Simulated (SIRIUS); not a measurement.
RuW:

```
W Ru
1.0
     2.76681    0.00000    0.00000
    -1.38340    2.39613    0.00000
     0.00000    0.00000    4.46224
W Ru
1 1
Direct
  0.66667 0.33333 0.00000
  0.00000 0.00000 0.50000
```

The cell comes from a database or a generator and needn't be the stable form of this composition.

* Program: SIRIUS 7.10.0
* Task: single point
* Functional: PBEsol
* Potentials or basis: PseudoDojo 0.4.1 PBEsol standard (scalar relativistic)
* Cutoff: 1152 eV
* Density cutoff: 4606 eV
* k mesh: 11 × 11 × 6
* Occupations: fermi-dirac, width 0.05 eV
* Spin: no spin polarisation

On this cell: pressure -5.2 GPa; largest force under 0.003 eV/Å; band gap on the k mesh none (metal or under the smearing width).

The same run follows on a disturbed copy (atoms moved at random, drawn with an rms of 0.05 Å):

```xyz
2
Lattice="2.7668 0.0000 0.0000 -1.3834 2.3961 0.0000 0.0000 0.0000 4.4622" Properties=species:S:1:pos:R:3 pbc="T T T"
W     1.3735    0.8156    0.0040
Ru   -0.0290    0.0071    2.2316
```

Task: What changes?

Result: The energy (extrapolated to zero smearing) moves by +0.4 meV/atom; pressure -5.2 GPa; largest force 0.067 eV/Å; band gap on the k mesh none (metal or under the smearing width).

Forces on the atoms (eV/Å):
```
W   -0.057 -0.029 -0.019
Ru   0.057  0.029  0.018
```

Stress tensor (GPa, compression positive):
```
-3.94 -0.25  0.01
-0.25 -3.68  0.00
 0.01  0.00 -8.09
```

Cost: of two timed runs behind this (PBEsol single point; inputs of 2 atoms), the shorter needed 1.7 min of wall time and the longer 8.2 min, on one thread of Arm Neoverse V2. The hosts were shared with other jobs.
